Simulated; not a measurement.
**CrAgSe2 (R3m): local probes and further properties**

Aim: for CrAgSe2 (R3m) in the cell below, make these runs: field gradients and densities at the nuclei; the cell as listed in the source, atoms relaxed; band edges over the zone; levels beside the band edges.

Method: DFT r²SCAN, scalar-relativistic, plane waves, PAW.

## (1) The starting structure

Symmetry: R3m, No. 160, trigonal system. Conventional cell: a = 3.729 Å, b = 3.729 Å, c = 21.110 Å, α = 90.00°, β = 90.00°, γ = 120.00°. Around Cr (site symmetry 3m) lie 6 Se at 2.52 to 2.58 Å. Ag (site symmetry 3m) has 4 Se at 2.53 to 2.78 Å as nearest neighbours. Around Se (site symmetry 3m) lie 3 Cr at 2.52 Å and 1 Ag at 2.53 Å. Se (site symmetry 3m) is surrounded by 3 Cr at 2.58 Å and 3 Ag at 2.78 Å.

As a file:

```
Cr Ag Se
1.0
     0.00000    2.15287   14.07342
    -1.86444   -1.07643   14.07342
     1.86444   -1.07643   14.07342
Cr Ag Se
2 2 4
Cartesian
  0.0000 0.0000 -0.1006
  0.0000 0.0000 21.0095
  0.0000 0.0000 3.0883
  0.0000 0.0000 24.1985
  0.0000 0.0000 5.6187
  0.0000 0.0000 15.3957
  0.0000 0.0000 26.7289
  0.0000 0.0000 36.5059
```

An earlier run at r²SCAN left this cell at 21.183 Å³/atom and -0.02 GPa (8×8×8 mesh). The large moments point both ways and cancel.

## (2) Field gradients and densities at the nuclei

input.yaml reads:

```yaml
crystal:
  lattice:
    - [0.0, 2.1528668779, 14.0734214572]
    - [-1.8644374073, -1.076433439, 14.0734214572]
    - [1.8644374073, -1.076433439, 14.0734214572]
  atoms:
    - { symbol: Cr, position: [-0.0023826844, -0.0023826844, -0.0023826844], spin: 3.22 }
    - { symbol: Ag, position: [0.0731480865, 0.0731480865, 0.0731480865] }
    - { symbol: Se, position: [0.1330818121, 0.1330818121, 0.1330818121] }
    - { symbol: Se, position: [0.3646527857, 0.3646527857, 0.3646527857] }
    - { symbol: Cr, position: [0.4976173156, 0.4976173156, 0.4976173156], spin: -3.22 }
    - { symbol: Ag, position: [0.5731480865, 0.5731480865, 0.5731480865] }
    - { symbol: Se, position: [0.6330818121, 0.6330818121, 0.6330818121] }
    - { symbol: Se, position: [0.8646527857, 0.8646527857, 0.8646527857] }
basis:
  ecutwfc: 500
  ecutrho_ratio: 4
kpoints:
  mp_grid: { grid: [8, 8, 8] }
hamiltonian:
  xc: r2scan
scf:
  occupations: { method: gaussian, width: 0.05 }
output:
  forces: true
  stress: true
  eigenvalues: true
  populations: true
  efg: { contact_densities: true, quadrupole_moments_barn: { Cr: -0.15 } }
magnetization:
  spin_polarized: true
checkpoint:
  read: start.run
  write: ck
  compress: false
  write_wavefunctions: false
  write_every: 100000
```

It reads its starting density from start.run, saved by an earlier run on this cell.

Launch:

```console
dft run input.yaml --threads 8 --pin off --max-ram 22528MiB --backend cpu --events-out ev --progress --plain --runs-dir out
```

The program printed:

```text
Warning: RAYON_NUM_THREADS=8 ignored (pool sized by the plan → 8); use --threads N
basis.fft_grid_basis auto: the FFT boxes are laid along the combinations [[1, 0, -1], [0, 1, -1], [0, 0, 1]] of the cell's own vectors, 3.729, 3.729 and 14.237 Å long. The dense box has 30×30×108 points. Along the cell's own vectors, as sized, it would have 108×108×108, 12.96 times as many. Of the 6 symmetry operations that the crystal satisfies within crystal.symmetry.tolerance (time reversal apart; of a slab, those that keep its plane) the dense box along the cell's own vectors carries 6, and the one as laid loses 4 of those. basis.fft_grid_basis: typed keeps the cell's own vectors: state it where this run's energies or levels are differenced outside the engine with another run's, or held beside a run that keeps those vectors.
Ag: output.efg is read without spin–orbit coupling, which moves field gradients at and beside such atoms by some per cent and up to a factor of two; PAW files take it under magnetization.noncollinear and magnetization.spin_orbit
Engine: dft, x86_64-unknown-linux-gnu
Pseudopotentials: kind: paw
Pseudopotential: Cr, paw, valence charge 14, recommended cutoff 500 eV (meta_gga), Cr.paw
Pseudopotential: Ag, paw, valence charge 19, recommended cutoff 500 eV (meta_gga), Ag.paw
Pseudopotential: Se, paw, valence charge 16, recommended cutoff 500 eV (meta_gga), Se.paw
Functional definition: r2SCAN
  parameter k0 = 0.174
  parameter k1 = 0.065
  parameter a1 = 4.9479
  exchange = r2scan_x(k0 = k0, k1 = k1, a1 = a1)
  correlation = r2scan_c
Crystal: 8 atoms, lattice volume = 169.467 Å³
Basis set: ecut = 500 eV, 4293 PW (Γ), FFT grids on a1−a3, a2−a3, a3, exchange–correlation on 120×120×432 points (64 copies of the dense FFT grid, shifted against one another)
Bands: 82, of which v1, the nominal top of the filled ones, is band 65 counted from 1 (64 counted from 0)
Symmetry: 6 space group operations
Space group: R3m (ITA 160), of the structure as read, at distance tolerance 5.5e-5 Å
Magnetic group: BNS 160.68 (UNI 1298), of the structure as read, at distance tolerance 5.5e-5 Å
k-points: 65 of 512 (time reversal used)
Non-local potential: Cr, projectors of the file, l = 0: 3, l = 1: 2, l = 2: 3, l = 3: 1
Non-local potential: Ag, projectors of the file, l = 0: 3, l = 1: 2, l = 2: 2, l = 3: 1
Non-local potential: Se, projectors of the file, l = 0: 2, l = 1: 2, l = 2: 3, l = 3: 1
PAW form: soft (Blöchl's): semilocal exchange-correlation on the pseudo side does not see the compensation charge
PAW frozen core: Cr, regenerated for the run's functional (the file was generated under x = pbe(κ = 0.804, μ = 0.2195149727645171), c = pbe(β = 0.06672455060314922))
PAW frozen core: Ag, regenerated for the run's functional (the file was generated under x = pbe(κ = 0.804, μ = 0.2195149727645171), c = pbe(β = 0.06672455060314922))
PAW frozen core: Se, regenerated for the run's functional (the file was generated under x = pbe(κ = 0.804, μ = 0.2195149727645171), c = pbe(β = 0.06672455060314922))
PAW one-centre angular grid: Cr, 590 points (default); XC on 160 Gauss nodes
PAW one-centre angular grid: Ag, 590 points (default); XC on 160 Gauss nodes
PAW one-centre angular grid: Se, 590 points (default); XC on 160 Gauss nodes
Initial density: read from a saved state, or passed on in memory by an earlier SCF of this step, an earlier step, the calling program or the single point that the run made first
Stability of the state it starts from, as read at its close in the collinear treatment: not read, because the mixer in use, unlike msr1, does not test its closes by its own steps (another_mixer); its run was given moments
Starting moments: Σ|m| = 6.44 μB on 2 of 8 sites; this step starts from the density that it was given
Initial wavefunctions: pseudopotential atomic-orbital guess
Functional: x = r2scan, c = r2scan; τ floored in thin density (d = 2e-4 eV/Å³)
the translation (0.5, 0.5, 0.5) carries every atom to within crystal.symmetry.tolerance of an atom of its element with the starting moment reversed, but both spin channels are solved: the run starts from a saved state that isn't shown to keep it, or this solve from the single point that its walk made first
iter 1 solved again at ethr=6.62e-8 eV; its pass at ethr=3.10e-3 eV (dr2=8.60e-5 eV) is discarded
SCF iter   1: F=—  HF=-43890.466744 eV  |F-HF|=—  |Δ(HF+E_count)|=         —  Δρ=1.96e-7 (↑1.93e-7 ↓1.96e-7)  dr2=1.42e-10  dr2_τ=3.77e-12  dr2_m=3.41e-11  M=0.000 μB ∫|m|=7.146 μB  β_m=0.30  ethr=6.62e-8  ⟨swp⟩=3.2  Hψ=61777  notcnv=0
eigensolver tolerance schedule: the retry pair's looser diagonalisation over-reported the residual by 604059.59 of it (diagonalisation noise at an unbounded share of the residual, at the tolerance the schedule requests for it); recorded, not acted on — ethr = c·dr2/N_el stays at c = 1.0e-1
preconditioner: auto → Resta (q_TF=auto, 2.610 Å⁻¹)  ε∞=6.2  [insulator: Δε(μ)=0.835 eV  Ē_g=9.508 eV  σ=0.050 eV  W_gap=1.00  n_scr=58 (ndim 8)  ℏωp=21.7 eV  f_vac=0.082  D(μ)=0.00/eV (n_scr^D=0)  ε∞_Penn≈6.2]
spin=Collinear: Resta preconditioning applied to the charge; magnetization (m = ρ↑ − ρ↓) channel mixes plain (no charge-response kernel on spin).
SCF iter   2: F=-43890.466744 eV  HF=-43890.466744 eV  |F-HF|=8.73e-11  |Δ(HF+E_count)|=   7.60e-8  Δρ=1.06e-7 (↑1.05e-7 ↓1.06e-7)  dr2=1.13e-10  dr2_τ=3.16e-12  dr2_m=5.27e-13  M=0.000 μB ∫|m|=7.146 μB  ethr=1.00e-12  ⟨swp⟩=6.9  Hψ=43526  notcnv=0
SCF 1 converged in 2 iterations: F = -43890.466744 eV  dr2 = 1.13e-10
this state was not tested for a lower state beside it, because the mixer in use, unlike msr1, does not test its closes by its own steps (another_mixer; see scf.mixing.algorithm and scf.lower_state_search)
SCF converged after 2 iterations
Magnetization: 0.0000 μB (65.0000 up, 65.0000 down)
Absolute magnetization: 7.1244 μB (∫|ρ↑−ρ↓|, with the PAW one-centre terms)
Spin contamination: 3.2149 ħ² per cell (⟨S²⟩ above its minimum at these occupations)
Per-site moments (μB) at R_I (Å): [(2.9313536649452505, 1.0411260872410812), (0.0005940171622541246, 1.0437973175878594), (0.11078547358949713, 1.0411260872410817), (-0.07145503969868153, 1.0644991938257458), (-2.9313536854239914, 1.0411260872410817), (-0.0005940166585497319, 1.043797317587858), (-0.1107854682839245, 1.0411260872410812), (0.07145504323150902, 1.0644991938257473)]
Free energy (F): -43890.466744 eV
Harris-Foulkes:  -43890.466744 eV  (|F-HF|=8.73e-11)
Internal energy: -43890.466744 eV  (E = F + TS)
E sigma→0 (E₀):  -43890.466744 eV
Fermi energy:    10.735031 eV
--- Per-component energies (eV) ---
  E_band       = -2730.710328
  E_kinetic    = 2216.397428
  E_local      = -18650.288380  (includes V_loc(G=0)·N_el)
  E_nonlocal   = -2047.795106
  E_hartree    = 8773.105477
  E_xc         = -1021.764790
  E_vxc        = -1342.815879  (∫ρ·V_xc dr)
  E_paw        = -17960.837484  (= ΣΔE_a)
  E_vpaw       = -535.450908  (= ΣTr[D̂ρ^β])
  E_aug_tail   = -0.000266  (compensation charges beyond the density's cutoff)
  E_vtau       = 83.032143  (kinetic-family band-sum trace: ∫τ·v_τ [+ j·A + Jᵃ·Aᵃ] dr)
  E_ewald      = -15190.661267
  E_core_change = -8.622357  (= ΣΔE_core)
  E_smearing   = -0.000000  (= −TS)
  E_closure    = -0.000000  (closes the sum)
  Σ components = -43890.466744   (vs F -43890.466744, Δ=0.00e0)
--- Forces (eV/Å), atoms counted from 1 ---
  atom   1  Cr     0.00000000     0.00000000    -0.00337577
  atom   2  Ag     0.00000000    -0.00000000     0.00038231
  atom   3  Se     0.00000000    -0.00000000     0.00451377
  atom   4  Se    -0.00000000     0.00000000    -0.00152351
  atom   5  Cr     0.00000000     0.00000000    -0.00337571
  atom   6  Ag     0.00000000    -0.00000000     0.00038230
  atom   7  Se     0.00000000    -0.00000000     0.00451382
  atom   8  Se    -0.00000000     0.00000000    -0.00152359
  max |Σ_I F_I| component: 6.38e-6 eV/Å
--- Stress (GPa, compression-positive) ---
       -0.024475      -0.000000      -0.000000
       -0.000000      -0.024475      -0.000000
       -0.000000      -0.000000      -0.012029
  P = ⅓ Tr σ = -0.0203 GPa (-0.203 kbar)
--- PAW observables at the nuclei: V_zz in 10²¹ V/m², potentials from the cell's mean, atoms counted from 1 ---
  atom   1  Cr V_zz =    +1.005929   η = 0.0000   by run symmetry: allowed   C_q = -3.6485 MHz
            electrostatic potential = -2858.336316 V   contact ρ = 76237.964540 e/Å³   contact ρ_s (e/Å³): all electrons -0.133945, valence +6.027814
  atom   2  Ag V_zz =    -9.869553   η = 0.0000   by run symmetry: allowed
            electrostatic potential = -7476.238735 V   contact ρ = 947746.621490 e/Å³   contact ρ_s (e/Å³): all electrons -0.853824, valence -0.821567
  atom   3  Se V_zz =    +5.552937   η = 0.0000   by run symmetry: allowed
            electrostatic potential = -4712.724490 V   contact ρ = 262651.527584 e/Å³   contact ρ_s (e/Å³): all electrons +0.871440, valence +0.462429
  atom   4  Se V_zz =    +2.309187   η = 0.0000   by run symmetry: allowed
            electrostatic potential = -4712.581533 V   contact ρ = 262653.277465 e/Å³   contact ρ_s (e/Å³): all electrons +0.116852, valence +0.351833
  atom   5  Cr V_zz =    +1.005929   η = 0.0000   by run symmetry: allowed   C_q = -3.6485 MHz
            electrostatic potential = -2858.336318 V   contact ρ = 76237.964540 e/Å³   contact ρ_s (e/Å³): all electrons +0.133945, valence -6.027814
  atom   6  Ag V_zz =    -9.869554   η = 0.0000   by run symmetry: allowed
            electrostatic potential = -7476.238735 V   contact ρ = 947746.621494 e/Å³   contact ρ_s (e/Å³): all electrons +0.853828, valence +0.821567
  atom   7  Se V_zz =    +5.552938   η = 0.0000   by run symmetry: allowed
            electrostatic potential = -4712.724490 V   contact ρ = 262651.527583 e/Å³   contact ρ_s (e/Å³): all electrons -0.871441, valence -0.462429
  atom   8  Se V_zz =    +2.309187   η = 0.0000   by run symmetry: allowed
            electrostatic potential = -4712.581533 V   contact ρ = 262653.277465 e/Å³   contact ρ_s (e/Å³): all electrons -0.116851, valence -0.351833
--- Band table (eV; the first three rows and the last of 130) ---
  k-point 0 ↑: bands = ["-83.3895", "-83.3846", "-65.5976", "-61.6728", "-46.0836", "-46.0678", "-46.0176", "-46.0176", "-46.0176", "-46.0176", "-37.9387", "-37.9387", "-37.9362", "-37.9296", "-37.9296", "-37.9257", "-37.9257", "-37.9225", "-37.9131", "-37.9131", "-37.8051", "-37.7979", "-37.7979", "-37.7851", "-37.7767", "-37.7767", "-37.7752", "-37.7752", "-37.7461", "-37.7461", "-35.7808", "-35.7752", "-35.7752", "-31.8431", "-31.8007", "-31.8007", "-4.1980", "-4.0754", "-3.0861", "-2.8639", "4.4069", "4.8614", "5.7891", "6.0619", "6.0619", "6.1510", "6.1510", "6.5174", "6.5174", "6.5252", "6.5252", "6.7234", "6.8305", "7.1630", "7.1630", "8.0721", "8.0721", "8.5193", "8.5193", "8.9892", "9.4226", "9.9563", "9.9563", "10.3192", "10.3192", "12.2059", "12.3677", "12.3677", "12.6672", "12.6672", "13.0713", "14.1556", "14.1556", "14.5896", "15.4556", "16.0193", "16.4966", "18.3036", "18.4206", "18.4206", "19.0057", "19.0057"]
  k-point 1 ↑: bands = ["-83.3895", "-83.3846", "-65.5975", "-61.6726", "-46.0835", "-46.0677", "-46.0183", "-46.0182", "-46.0178", "-46.0178", "-37.9387", "-37.9387", "-37.9361", "-37.9296", "-37.9295", "-37.9257", "-37.9257", "-37.9224", "-37.9131", "-37.9129", "-37.8050", "-37.7980", "-37.7979", "-37.7850", "-37.7767", "-37.7766", "-37.7752", "-37.7751", "-37.7461", "-37.7459", "-35.7802", "-35.7775", "-35.7756", "-31.8425", "-31.8034", "-31.8013", "-4.0627", "-3.9414", "-3.0251", "-2.8138", "4.5618", "4.9176", "5.8057", "5.9224", "6.0592", "6.0794", "6.1510", "6.4017", "6.4573", "6.5414", "6.5497", "6.5527", "6.8721", "7.0923", "7.2444", "8.0004", "8.0860", "8.3832", "8.4084", "8.9058", "9.1380", "9.5669", "9.6946", "9.8641", "10.1904", "11.9088", "12.3699", "12.5484", "12.6145", "12.7040", "13.3301", "13.6343", "13.9615", "14.8744", "16.2853", "16.7888", "17.2607", "17.9491", "18.5882", "18.8879", "18.9775", "19.0419"]
  k-point 2 ↑: bands = ["-83.3895", "-83.3845", "-65.5973", "-61.6723", "-46.0833", "-46.0676", "-46.0198", "-46.0198", "-46.0182", "-46.0182", "-37.9388", "-37.9388", "-37.9359", "-37.9296", "-37.9291", "-37.9258", "-37.9258", "-37.9222", "-37.9130", "-37.9125", "-37.8048", "-37.7980", "-37.7979", "-37.7848", "-37.7769", "-37.7766", "-37.7751", "-37.7747", "-37.7459", "-37.7454", "-35.7834", "-35.7786", "-35.7768", "-31.8410", "-31.8101", "-31.8027", "-3.7001", "-3.5811", "-2.8807", "-2.6958", "4.8412", "4.9865", "5.4892", "5.6638", "5.9048", "6.0210", "6.1017", "6.1858", "6.3259", "6.4686", "6.6484", "6.6642", "6.8013", "7.0246", "7.4369", "7.4431", "7.7580", "8.0534", "8.2220", "8.5024", "8.9396", "9.1654", "9.2833", "9.7401", "9.8368", "11.2890", "12.2094", "12.4217", "12.8235", "13.0771", "13.1545", "13.7312", "14.1422", "14.8672", "16.3356", "16.7391", "17.0384", "17.3860", "18.2305", "18.8695", "19.2759", "19.3834"]
  k-point 64 ↓: bands = ["-83.3895", "-83.3846", "-65.5976", "-61.6728", "-46.0836", "-46.0678", "-46.0176", "-46.0176", "-46.0176", "-46.0176", "-37.9387", "-37.9387", "-37.9362", "-37.9296", "-37.9296", "-37.9257", "-37.9257", "-37.9225", "-37.9131", "-37.9131", "-37.8051", "-37.7979", "-37.7979", "-37.7851", "-37.7767", "-37.7767", "-37.7752", "-37.7752", "-37.7461", "-37.7461", "-35.7808", "-35.7752", "-35.7752", "-31.8431", "-31.8007", "-31.8007", "-4.1730", "-4.1072", "-3.0434", "-2.9006", "4.5212", "4.7604", "5.9356", "6.0167", "6.0821", "6.0821", "6.1270", "6.1270", "6.5182", "6.5182", "6.5238", "6.5238", "7.1766", "7.1766", "7.8912", "8.0604", "8.0604", "8.3981", "8.5087", "8.5087", "9.3250", "10.0926", "10.0926", "10.1890", "10.1890", "12.3654", "12.3654", "12.6798", "12.6798", "12.7674", "13.3624", "13.5117", "14.1534", "14.1534", "15.6711", "16.0446", "17.0932", "17.6929", "18.4474", "18.4474", "18.9624", "18.9624"]
--- Löwdin populations: 8 sites ---
  site symbol       q [e]    m [muB]
     0     Cr     13.2270     3.2327
     1     Ag     18.4692    -0.0071
     2     Se     16.4722     0.1799
     3     Se     16.6123    -0.1033
     4     Cr     13.2270    -3.2327
     5     Ag     18.4692     0.0071
     6     Se     16.4722    -0.1799
     7     Se     16.6123     0.1033
  spilling = 0.003373 (of n_electrons = 130.000000)
```

Wall time 18 s (8 threads of Intel Xeon 6975P-C (Granite Rapids), shared host); peak memory 2.4 GiB.

Read off: volume 21.183 Å³/atom, pressure -0.02 GPa, gap on the mesh 0.83 eV, moments in the atoms' spheres Cr 2.93, -2.93; Se 0.11, -0.07, -0.11, 0.07 μB.

| site | Vzz (10²¹ V/m²) | η | isotope | CQ (MHz) |
| --- | --- | --- | --- | --- |
| Cr1 | 1.006 | 0.00 | 53Cr | -3.65 |
| Ag2 | -9.870 | 0.00 | - | - |
| Se3 | 5.553 | 0.00 | - | - |
| Se4 | 2.309 | 0.00 | - | - |
| Cr5 | 1.006 | 0.00 | 53Cr | -3.65 |
| Ag6 | -9.870 | 0.00 | - | - |
| Se7 | 5.553 | 0.00 | - | - |
| Se8 | 2.309 | 0.00 | - | - |

[end of part 1 of 4]
